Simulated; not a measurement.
# Ag: response to uniaxial strain along a, part 2 of 3

Aim: apply uniaxial strain along a to Ag from -3 to +3 %, where the lengths of b and c and the atoms relax, the angles are held, and follow energy, stress and any gap.

DFT PBEsol, scalar-relativistic, plane waves, PAW.

**5. Strain -2.0 %**

The input, input.yaml:

```yaml
crystal:
  lattice:
    - [2.8096519392, 0.0, 0.0]
    - [-1.4048259696, 2.4953021479, 0.0]
    - [0.0, 0.0, 4.7142874159]
  atoms:
    - { symbol: Ag, position: [0.334893266, 0.6697174794, 0.25] }
    - { symbol: Ag, position: [0.665106734, 0.3302825206, 0.75] }
basis:
  ecutwfc: 420
kpoints:
  mp_grid: { grid: [24, 24, 12] }
hamiltonian:
  xc: pbesol
scf:
  occupations: { method: gaussian, width: 0.1 }
output:
  forces: true
  stress: true
  eigenvalues: true
relax:
  adjacent_minimum: "off"
  f_tol: 0.008
  max_steps: 40
  cell: { stress_tol: 0.015, fix: [a, angles] }
```

Started as:

```console
dft run input.yaml --threads 1 --pin off --max-ram 2560MiB --backend cpu --events-out ev --progress --plain --runs-dir out
```

Log:

```text
Warning: RAYON_NUM_THREADS=1 ignored (pool sized by the plan → 1); use --threads N
Engine: dft, x86_64-unknown-linux-gnu
Pseudopotentials: kind: paw
Pseudopotential: Ag, paw, valence charge 19, recommended cutoff 420 eV (normal), Ag.paw
Functional definition: PBEsol
  exchange = pbesol_x
  correlation = pbesol_c
Crystal: 2 atoms, lattice volume = 33.052 Å³
Basis set: ecut = 420 eV, 647 PW (Γ), exchange–correlation on 40×40×64 points (8 copies of the dense FFT grid, shifted against one another)
Bands: 23, of which v1, the nominal top of the filled ones, is band 19 counted from 1 (18 counted from 0)
Symmetry: 4 space group operations
Space group: P21/m (ITA 11), of the structure as read, at distance tolerance 3.2e-5 Å
k-points: 2030 of 6912
Non-local potential: Ag, projectors of the file, l = 0: 3, l = 1: 2, l = 2: 2, l = 3: 1
PAW form: soft (Blöchl's): semilocal exchange-correlation on the pseudo side does not see the compensation charge
PAW frozen core: Ag, regenerated for the run's functional, and the local potential with it (the file was generated under x = pbe(κ = 0.804, μ = 0.2195149727645171), c = pbe(β = 0.06672455060314922))
PAW one-centre angular grid: Ag, 590 points (default); XC on 64 Gauss nodes
Initial density: superposition of atomic densities (neutral atoms: chi_scale 0, normalization atom), corrected by the library's trained network
Initial wavefunctions: pseudopotential atomic-orbital guess
Functional: x = pbesol(κ = 0.804, μ = 0.12345679012345678), c = pbesol(β = 0.046)
SCF iter   1: F=—  HF=-15044.490455 eV  |F-HF|=—  |Δ(HF+E_count)|=         —  Δρ=1.01e-2  dr2=3.07e-2  ethr=1.77e-3  ⟨swp⟩=4.4  Hψ=169605  notcnv=0
preconditioner: auto → Kerker (q_TF=auto, 2.792 Å⁻¹)  [metal: Δε(μ)=0.008 eV  Ē_g=11.499 eV  σ=0.100 eV  W_gap=0.05  n_scr=10 (ndim 8)  ℏωp=30.3 eV  f_vac=0.000  D(μ)=0.57/eV (n_scr^D=2)]
SCF iter   2: F=—  HF=-15044.482454 eV  |F-HF|=—  |Δ(HF+E_count)|=   8.00e-3  Δρ=2.74e-3  dr2=2.18e-3  ethr=8.07e-5  ⟨swp⟩=2.3  Hψ=86821  notcnv=0
SCF iter   3: F=—  HF=-15044.481872 eV  |F-HF|=—  |Δ(HF+E_count)|=   5.82e-4  Δρ=1.08e-3  dr2=1.96e-4  ethr=5.74e-6  ⟨swp⟩=2.2  Hψ=60970  notcnv=0
SCF iter   4: F=—  HF=-15044.481858 eV  |F-HF|=—  |Δ(HF+E_count)|=   1.45e-5  Δρ=1.56e-4  dr2=4.01e-6  ethr=5.15e-7  ⟨swp⟩=2.8  Hψ=90593  notcnv=0
SCF iter   5: F=—  HF=-15044.481846 eV  |F-HF|=—  |Δ(HF+E_count)|=   1.15e-5  Δρ=3.46e-5  dr2=3.95e-7  ethr=1.06e-8  ⟨swp⟩=3.0  Hψ=99233  notcnv=0
SCF iter   6: F=-15044.481846 eV  HF=-15044.481846 eV  |F-HF|=1.65e-9  |Δ(HF+E_count)|=   3.98e-8  Δρ=5.66e-6  dr2=1.02e-8  ethr=2.63e-10  ⟨swp⟩=4.6  Hψ=159283  notcnv=0
SCF 1 converged in 6 iterations: F = -15044.481846 eV  dr2 = 1.02e-8
relax step   1: F+E_penalty+E_count = -15044.48184626 eV  Δ(F+E_penalty+E_count) = +0.000e0 eV  max|allowed force component| = 1.467e-2 eV/Å  Δτ_max = 0.0000 Å  P = +1.214 GPa  Ω = 33.052 Å³  fix = [a, alpha, beta, gamma]  reactions: a +2.804 GPa; gamma -0.157 GPa/rad  (6 SCF iters, dr2 threshold 1.00e-7 eV, accepted)
Crystal: 2 atoms, lattice volume = 33.229 Å³
Basis set: ecut = 420 eV, 651 PW (Γ), exchange–correlation on 40×40×64 points (8 copies of the dense FFT grid, shifted against one another)
Initial density: handed on by an earlier stage of this run
Initial wavefunctions: those handed on with the density
iter 1 solved again at ethr=5.19e-7 eV; its pass at ethr=3.10e-3 eV (dr2=1.97e-4 eV) is discarded
SCF iter   1: F=—  HF=-15044.482126 eV  |F-HF|=—  |Δ(HF+E_count)|=         —  Δρ=8.08e-4  dr2=2.30e-4  ethr=5.19e-7  ⟨swp⟩=2.1  Hψ=224755  notcnv=0
preconditioner: auto → Kerker (q_TF=auto, 2.790 Å⁻¹)  [metal: Δε(μ)=0.006 eV  Ē_g=11.526 eV  σ=0.100 eV  W_gap=0.03  n_scr=10 (ndim 8)  ℏωp=30.2 eV  f_vac=0.000  D(μ)=0.58/eV (n_scr^D=2)]
SCF iter   2: F=—  HF=-15044.482066 eV  |F-HF|=—  |Δ(HF+E_count)|=   6.03e-5  Δρ=4.15e-4  dr2=5.68e-5  ethr=5.19e-7  ⟨swp⟩=2.5  Hψ=69674  notcnv=0
SCF iter   3: F=—  HF=-15044.482037 eV  |F-HF|=—  |Δ(HF+E_count)|=   2.91e-5  Δρ=1.21e-4  dr2=4.03e-6  ethr=1.50e-7  ⟨swp⟩=2.1  Hψ=67243  notcnv=0
SCF iter   4: F=-15044.482036 eV  HF=-15044.482036 eV  |F-HF|=1.71e-8  |Δ(HF+E_count)|=   5.40e-7  Δρ=3.36e-5  dr2=1.71e-7  ethr=5.26e-10  ⟨swp⟩=2.8  Hψ=172492  notcnv=0
SCF 2 converged in 4 iterations: F = -15044.482036 eV  dr2 = 1.71e-7
relax step   2: F+E_penalty+E_count = -15044.48203637 eV  Δ(F+E_penalty+E_count) = -1.901e-4 eV  max|allowed force component| = 5.099e-3 eV/Å  Δτ_max = 0.0062 Å  P = +0.567 GPa  Ω = 33.229 Å³  energy of the carried Pulay correction = -5.017e-5 eV  fix = [a, alpha, beta, gamma]  reactions: a +2.174 GPa; gamma -0.017 GPa/rad  (4 SCF iters, dr2 threshold 2.00e-7 eV, accepted)
Crystal: 2 atoms, lattice volume = 33.177 Å³
iter 1 solved again at ethr=3.50e-8 eV; its pass at ethr=3.10e-3 eV (dr2=1.33e-5 eV) is discarded
SCF iter   1: F=—  HF=-15044.482125 eV  |F-HF|=—  |Δ(HF+E_count)|=         —  Δρ=2.07e-4  dr2=1.47e-5  ethr=3.50e-8  ⟨swp⟩=2.0  Hψ=217956  notcnv=0
preconditioner: auto → Kerker (q_TF=auto, 2.791 Å⁻¹)  [metal: Δε(μ)=0.001 eV  Ē_g=11.532 eV  σ=0.100 eV  W_gap=0.01  n_scr=10 (ndim 8)  ℏωp=30.2 eV  f_vac=0.000  D(μ)=0.58/eV (n_scr^D=2)]
SCF iter   2: F=—  HF=-15044.482112 eV  |F-HF|=—  |Δ(HF+E_count)|=   1.28e-5  Δρ=9.62e-5  dr2=2.86e-6  ethr=3.50e-8  ⟨swp⟩=2.8  Hψ=71031  notcnv=0
SCF iter   3: F=—  HF=-15044.482111 eV  |F-HF|=—  |Δ(HF+E_count)|=   8.53e-7  Δρ=3.39e-5  dr2=2.99e-7  ethr=7.53e-9  ⟨swp⟩=2.4  Hψ=68188  notcnv=0
SCF iter   4: F=-15044.482111 eV  HF=-15044.482111 eV  |F-HF|=1.21e-9  |Δ(HF+E_count)|=   4.59e-8  Δρ=6.75e-6  dr2=7.42e-9  ethr=5.26e-10  ⟨swp⟩=4.0  Hψ=150626  notcnv=0
SCF 3 converged in 4 iterations: F = -15044.482111 eV  dr2 = 7.42e-9
relax step   3: F+E_penalty+E_count = -15044.48211120 eV  Δ(F+E_penalty+E_count) = -7.483e-5 eV  max|allowed force component| = 2.319e-3 eV/Å  Δτ_max = 0.0012 Å  P = +0.751 GPa  Ω = 33.177 Å³  energy of the carried Pulay correction = -3.557e-5 eV  fix = [a, alpha, beta, gamma]  reactions: a +2.313 GPa; gamma -0.062 GPa/rad  (4 SCF iters, dr2 threshold 2.00e-7 eV, accepted)
Crystal: 2 atoms, lattice volume = 33.171 Å³
iter 1 solved again at ethr=1.13e-8 eV; its pass at ethr=3.10e-3 eV (dr2=4.29e-6 eV) is discarded
SCF iter   1: F=—  HF=-15044.482128 eV  |F-HF|=—  |Δ(HF+E_count)|=         —  Δρ=1.14e-4  dr2=4.40e-6  ethr=1.13e-8  ⟨swp⟩=2.3  Hψ=214663  notcnv=0
preconditioner: auto → Kerker (q_TF=auto, 2.791 Å⁻¹)  [metal: Δε(μ)=0.000 eV  Ē_g=11.534 eV  σ=0.100 eV  W_gap=0.00  n_scr=10 (ndim 8)  ℏωp=30.2 eV  f_vac=0.000  D(μ)=0.58/eV (n_scr^D=2)]
SCF iter   2: F=—  HF=-15044.482119 eV  |F-HF|=—  |Δ(HF+E_count)|=   9.87e-6  Δρ=6.73e-5  dr2=1.50e-6  ethr=1.13e-8  ⟨swp⟩=1.0  Hψ=47146  notcnv=0
SCF iter   3: F=—  HF=-15044.482118 eV  |F-HF|=—  |Δ(HF+E_count)|=   5.81e-7  Δρ=1.17e-5  dr2=2.97e-8  ethr=3.94e-9  ⟨swp⟩=2.0  Hψ=68940  notcnv=0
SCF iter   4: F=-15044.482118 eV  HF=-15044.482118 eV  |F-HF|=3.07e-9  |Δ(HF+E_count)|=  5.78e-10  Δρ=4.64e-6  dr2=4.36e-9  ethr=2.04e-11  ⟨swp⟩=4.0  Hψ=154689  notcnv=0
SCF 4 converged in 4 iterations: F = -15044.482118 eV  dr2 = 4.36e-9
relax step   4: F+E_penalty+E_count = -15044.48211797 eV  Δ(F+E_penalty+E_count) = -6.777e-6 eV  max|allowed force component| = 1.213e-4 eV/Å  Δτ_max = 0.0012 Å  P = +0.771 GPa  Ω = 33.171 Å³  energy of the carried Pulay correction = -3.392e-5 eV  fix = [a, alpha, beta, gamma]  reactions: a +2.312 GPa; gamma -0.066 GPa/rad  (4 SCF iters, dr2 threshold 7.76e-9 eV, accepted)
Initial wavefunctions: pseudopotential atomic-orbital guess (no wavefunctions were taken with the density)
iter 1 solved again at ethr=2.96e-10 eV; its pass at ethr=3.10e-3 eV (dr2=1.13e-7 eV) is discarded
SCF iter   1: F=—  HF=-15044.482160 eV  |F-HF|=—  |Δ(HF+E_count)|=         —  Δρ=9.87e-6  dr2=5.77e-9  ethr=2.96e-10  ⟨swp⟩=4.0  Hψ=335421  notcnv=0
preconditioner: auto → Kerker (q_TF=auto, 2.791 Å⁻¹)  [metal: Δε(μ)=0.000 eV  Ē_g=11.535 eV  σ=0.100 eV  W_gap=0.00  n_scr=10 (ndim 8)  ℏωp=30.2 eV  f_vac=0.000  D(μ)=0.58/eV (n_scr^D=2)]
SCF iter   2: F=—  HF=-15044.482151 eV  |F-HF|=—  |Δ(HF+E_count)|=   8.70e-6  Δρ=5.30e-6  dr2=1.83e-9  ethr=1.52e-11  ⟨swp⟩=2.0  Hψ=81311  notcnv=0
SCF iter   3: F=—  HF=-15044.482151 eV  |F-HF|=—  |Δ(HF+E_count)|=   1.82e-9  Δρ=4.02e-7  dr2=3.26e-11  ethr=4.81e-12  ⟨swp⟩=2.8  Hψ=85319  notcnv=0
SCF iter   4: F=—  HF=-15044.482151 eV  |F-HF|=—  |Δ(HF+E_count)|=  7.28e-12  Δρ=1.75e-7  dr2=8.80e-12  ethr=1.00e-12  ⟨swp⟩=1.0  Hψ=46690  notcnv=0
```

Run time: 6 min. Hardware: 1 thread of Intel Xeon Platinum 8259CL at 2.50GHz (Skylake/Cascade Lake), shared host.

It was stopped at the time limit.

**6. The cell strained by +2.0 %**

The input, input.yaml:

```yaml
crystal:
  lattice:
    - [2.9243316102, 0.0, 0.0]
    - [-1.4621658051, 2.4704732708, 0.0]
    - [0.0, 0.0, 4.6673790834]
  atoms:
    - { symbol: Ag, position: [0.3306810465, 0.6624469987, 0.25] }
    - { symbol: Ag, position: [0.6693189535, 0.3375530013, 0.75] }
basis:
  ecutwfc: 420
kpoints:
  mp_grid: { grid: [24, 24, 12] }
hamiltonian:
  xc: pbesol
scf:
  occupations: { method: gaussian, width: 0.1 }
output:
  forces: true
  stress: true
  eigenvalues: true
relax:
  adjacent_minimum: "off"
  f_tol: 0.008
  max_steps: 40
  cell: { stress_tol: 0.015, fix: [a, angles] }
```

Started as:

```console
dft run input.yaml --threads 1 --pin off --max-ram 2560MiB --backend cpu --events-out ev --progress --plain --runs-dir out
```

Log:

```text
Warning: RAYON_NUM_THREADS=1 ignored (pool sized by the plan → 1); use --threads N
[... 6 set-up lines as earlier in the session ...]
Crystal: 2 atoms, lattice volume = 33.719 Å³
Basis set: ecut = 420 eV, 659 PW (Γ), exchange–correlation on 40×40×64 points (8 copies of the dense FFT grid, shifted against one another)
Bands: 23, of which v1, the nominal top of the filled ones, is band 19 counted from 1 (18 counted from 0)
[... 2 set-up lines as earlier in the session ...]
k-points: 2030 of 6912
[... 7 set-up lines as earlier in the session ...]
SCF iter   1: F=—  HF=-15044.489700 eV  |F-HF|=—  |Δ(HF+E_count)|=         —  Δρ=9.96e-3  dr2=3.07e-2  ethr=1.77e-3  ⟨swp⟩=4.5  Hψ=169789  notcnv=0
preconditioner: auto → Kerker (q_TF=auto, 2.783 Å⁻¹)  [metal: Δε(μ)=0.005 eV  Ē_g=11.306 eV  σ=0.100 eV  W_gap=0.03  n_scr=10 (ndim 8)  ℏωp=30.0 eV  f_vac=0.000  D(μ)=0.50/eV (n_scr^D=2)]
SCF iter   2: F=—  HF=-15044.481745 eV  |F-HF|=—  |Δ(HF+E_count)|=   7.96e-3  Δρ=2.68e-3  dr2=2.14e-3  ethr=8.08e-5  ⟨swp⟩=2.3  Hψ=87010  notcnv=0
SCF iter   3: F=—  HF=-15044.481180 eV  |F-HF|=—  |Δ(HF+E_count)|=   5.65e-4  Δρ=1.08e-3  dr2=2.00e-4  ethr=5.63e-6  ⟨swp⟩=2.3  Hψ=61398  notcnv=0
SCF iter   4: F=—  HF=-15044.481165 eV  |F-HF|=—  |Δ(HF+E_count)|=   1.45e-5  Δρ=1.60e-4  dr2=4.34e-6  ethr=5.27e-7  ⟨swp⟩=2.9  Hψ=91220  notcnv=0
SCF iter   5: F=—  HF=-15044.481162 eV  |F-HF|=—  |Δ(HF+E_count)|=   3.24e-6  Δρ=3.63e-5  dr2=4.45e-7  ethr=1.14e-8  ⟨swp⟩=2.9  Hψ=97332  notcnv=0
SCF iter   6: F=-15044.481162 eV  HF=-15044.481162 eV  |F-HF|=2.19e-9  |Δ(HF+E_count)|=   4.88e-8  Δρ=5.92e-6  dr2=1.18e-8  ethr=2.63e-10  ⟨swp⟩=4.6  Hψ=161270  notcnv=0
SCF 1 converged in 6 iterations: F = -15044.481162 eV  dr2 = 1.18e-8
relax step   1: F+E_penalty+E_count = -15044.48116218 eV  Δ(F+E_penalty+E_count) = +0.000e0 eV  max|allowed force component| = 1.056e-2 eV/Å  Δτ_max = 0.0000 Å  P = -1.141 GPa  Ω = 33.719 Å³  fix = [a, alpha, beta, gamma]  reactions: a -2.613 GPa; gamma +0.297 GPa/rad  (6 SCF iters, dr2 threshold 1.00e-7 eV, accepted)
Crystal: 2 atoms, lattice volume = 33.530 Å³
[... 2 set-up lines as earlier in the session ...]
iter 1 solved again at ethr=6.84e-7 eV; its pass at ethr=3.10e-3 eV (dr2=2.60e-4 eV) is discarded
SCF iter   1: F=—  HF=-15044.481981 eV  |F-HF|=—  |Δ(HF+E_count)|=         —  Δρ=8.32e-4  dr2=2.38e-4  ethr=6.84e-7  ⟨swp⟩=2.0  Hψ=240363  notcnv=0
preconditioner: auto → Kerker (q_TF=auto, 2.786 Å⁻¹)  [metal: Δε(μ)=0.003 eV  Ē_g=11.418 eV  σ=0.100 eV  W_gap=0.02  n_scr=10 (ndim 8)  ℏωp=30.1 eV  f_vac=0.000  D(μ)=0.50/eV (n_scr^D=2)]
SCF iter   2: F=—  HF=-15044.481919 eV  |F-HF|=—  |Δ(HF+E_count)|=   6.20e-5  Δρ=4.19e-4  dr2=5.60e-5  ethr=6.26e-7  ⟨swp⟩=2.1  Hψ=68948  notcnv=0
SCF iter   3: F=—  HF=-15044.481899 eV  |F-HF|=—  |Δ(HF+E_count)|=   2.00e-5  Δρ=1.27e-4  dr2=4.49e-6  ethr=1.47e-7  ⟨swp⟩=2.1  Hψ=66291  notcnv=0
SCF iter   4: F=-15044.481899 eV  HF=-15044.481899 eV  |F-HF|=1.98e-8  |Δ(HF+E_count)|=   5.93e-7  Δρ=3.40e-5  dr2=1.92e-7  ethr=5.26e-10  ⟨swp⟩=2.8  Hψ=173468  notcnv=0
SCF 2 converged in 4 iterations: F = -15044.481899 eV  dr2 = 1.92e-7
relax step   2: F+E_penalty+E_count = -15044.48189860 eV  Δ(F+E_penalty+E_count) = -7.364e-4 eV  max|allowed force component| = 6.948e-3 eV/Å  Δτ_max = 0.0057 Å  P = -0.500 GPa  Ω = 33.530 Å³  energy of the carried Pulay correction = +5.196e-5 eV  fix = [a, alpha, beta, gamma]  reactions: a -1.952 GPa; gamma +0.174 GPa/rad  (4 SCF iters, dr2 threshold 2.00e-7 eV, accepted)
Crystal: 2 atoms, lattice volume = 33.588 Å³
iter 1 solved again at ethr=8.62e-8 eV; its pass at ethr=3.10e-3 eV (dr2=3.28e-5 eV) is discarded
SCF iter   1: F=—  HF=-15044.481970 eV  |F-HF|=—  |Δ(HF+E_count)|=         —  Δρ=3.16e-4  dr2=3.41e-5  ethr=8.62e-8  ⟨swp⟩=2.3  Hψ=220020  notcnv=0
preconditioner: auto → Kerker (q_TF=auto, 2.785 Å⁻¹)  [metal: Δε(μ)=0.005 eV  Ē_g=11.411 eV  σ=0.100 eV  W_gap=0.03  n_scr=10 (ndim 8)  ℏωp=30.1 eV  f_vac=0.000  D(μ)=0.51/eV (n_scr^D=2)]
SCF iter   2: F=—  HF=-15044.481960 eV  |F-HF|=—  |Δ(HF+E_count)|=   1.00e-5  Δρ=1.69e-4  dr2=9.25e-6  ethr=8.62e-8  ⟨swp⟩=2.1  Hψ=69007  notcnv=0
SCF iter   3: F=—  HF=-15044.481957 eV  |F-HF|=—  |Δ(HF+E_count)|=   3.09e-6  Δρ=4.60e-5  dr2=5.50e-7  ethr=2.43e-8  ⟨swp⟩=2.0  Hψ=68465  notcnv=0
SCF iter   4: F=-15044.481956 eV  HF=-15044.481956 eV  |F-HF|=4.27e-9  |Δ(HF+E_count)|=   6.96e-8  Δρ=1.29e-5  dr2=2.65e-8  ethr=5.26e-10  ⟨swp⟩=4.3  Hψ=161486  notcnv=0
SCF 3 converged in 4 iterations: F = -15044.481956 eV  dr2 = 2.65e-8
relax step   3: F+E_penalty+E_count = -15044.48195645 eV  Δ(F+E_penalty+E_count) = -5.786e-5 eV  max|allowed force component| = 1.423e-3 eV/Å  Δτ_max = 0.0028 Å  P = -0.705 GPa  Ω = 33.588 Å³  energy of the carried Pulay correction = +3.592e-5 eV  fix = [a, alpha, beta, gamma]  reactions: a -2.076 GPa; gamma +0.215 GPa/rad  (4 SCF iters, dr2 threshold 2.00e-7 eV, accepted)
Crystal: 2 atoms, lattice volume = 33.582 Å³
iter 1 solved again at ethr=3.90e-9 eV; its pass at ethr=3.10e-3 eV (dr2=1.48e-6 eV) is discarded
SCF iter   1: F=—  HF=-15044.481962 eV  |F-HF|=—  |Δ(HF+E_count)|=         —  Δρ=6.77e-5  dr2=1.57e-6  ethr=3.90e-9  ⟨swp⟩=2.3  Hψ=216154  notcnv=0
preconditioner: auto → Kerker (q_TF=auto, 2.785 Å⁻¹)  [metal: Δε(μ)=0.004 eV  Ē_g=11.411 eV  σ=0.100 eV  W_gap=0.02  n_scr=10 (ndim 8)  ℏωp=30.1 eV  f_vac=0.000  D(μ)=0.51/eV (n_scr^D=2)]
Step cancelled. What follows is not a result of the run: it is the report of the last solve that finished, which converged after 4 SCF iterations.
Free energy (F): -15044.481956 eV
Harris-Foulkes:  -15044.481956 eV  (|F-HF|=4.27e-9)
Internal energy: -15044.479422 eV  (E = F + TS)
E sigma→0 (E₀):  -15044.480689 eV
Entropy (-TS):   -0.002535 eV (-1.267 meV/atom)
Fermi energy:    17.534921 eV
--- Per-component energies (eV) ---
  E_band       = -461.636561
  E_kinetic    = 1054.786019
  E_local      = -4341.611749  (includes V_loc(G=0)·N_el)
  E_nonlocal   = 164.937785
  E_hartree    = 1975.681227
  E_xc         = -367.557992
  E_vxc        = -468.995551  (∫ρ·V_xc dr)
  E_paw        = -7668.938204  (= ΣΔE_a)
  E_vpaw       = -822.122426  (= ΣTr[D̂ρ^β])
  E_aug_tail   = 0.000598  (compensation charges beyond the density's cutoff)
  E_ewald      = -5862.422585
  E_core_change = 0.645478  (= ΣΔE_core)
  E_smearing   = -0.002535  (= −TS)
  E_closure    = -0.000000  (closes the sum)
  Σ components = -15044.481956   (vs F -15044.481956, Δ=0.00e0)
--- Forces (eV/Å), atoms counted from 1 ---
  atom   1  Ag    -0.00086475    -0.00142312    -0.00000000
  atom   2  Ag     0.00086475     0.00142312     0.00000000
  max |Σ_I F_I| component: 2.17e-19 eV/Å
--- Stress (GPa, compression-positive) ---
       -2.025462      -0.163201      -0.000000
       -0.163201      -0.136827      -0.000000
       -0.000000      -0.000000      -0.083602
  P = ⅓ Tr σ = -0.7486 GPa (-7.486 kbar)
--- Band table (eV; the first three rows and the last of 2030) ---
  k-point 0: bands = ["-74.3676", "-74.3486", "-37.9526", "-37.8060", "-37.7996", "-37.7766", "-37.7752", "-37.7746", "9.5578", "11.0337", "12.6427", "12.7135", "12.9370", "12.9578", "13.1824", "13.3250", "13.4727", "14.4544", "14.4918", "17.0409", "21.2417", "32.9287", "35.0297"]
  k-point 1: bands = ["-74.3673", "-74.3490", "-37.9496", "-37.8055", "-37.7992", "-37.7782", "-37.7771", "-37.7751", "9.6137", "11.0456", "12.6281", "12.7013", "12.9212", "12.9353", "13.1652", "13.3651", "13.5168", "14.4524", "14.4839", "16.6793", "21.6952", "32.8643", "34.9627"]
  k-point 2: bands = ["-74.3664", "-74.3499", "-37.9408", "-37.8040", "-37.7980", "-37.7872", "-37.7785", "-37.7763", "9.7784", "11.0782", "12.5968", "12.6687", "12.8772", "12.8887", "13.1181", "13.4712", "13.6266", "14.4430", "14.4581", "15.8811", "22.7698", "32.6905", "34.6581"]
  k-point 2029: bands = ["-74.3464", "-74.3464", "-37.9434", "-37.9434", "-37.8273", "-37.8273", "-37.8159", "-37.8159", "11.1509", "11.1509", "11.8460", "11.8460", "13.5905", "13.5905", "14.4113", "14.4113", "14.6852", "14.6852", "18.1037", "18.1037", "22.0877", "22.0877", "31.3446"]
End of that report.
Error: SIGTERM received: cancelled by the caller after 1 completed SCF iterations
```

Wall time 4.7 min (1 thread of Intel Xeon Platinum 8259CL at 2.50GHz (Skylake/Cascade Lake), shared host).

It was stopped at the time limit.

(Continued in part 3 of 3.)
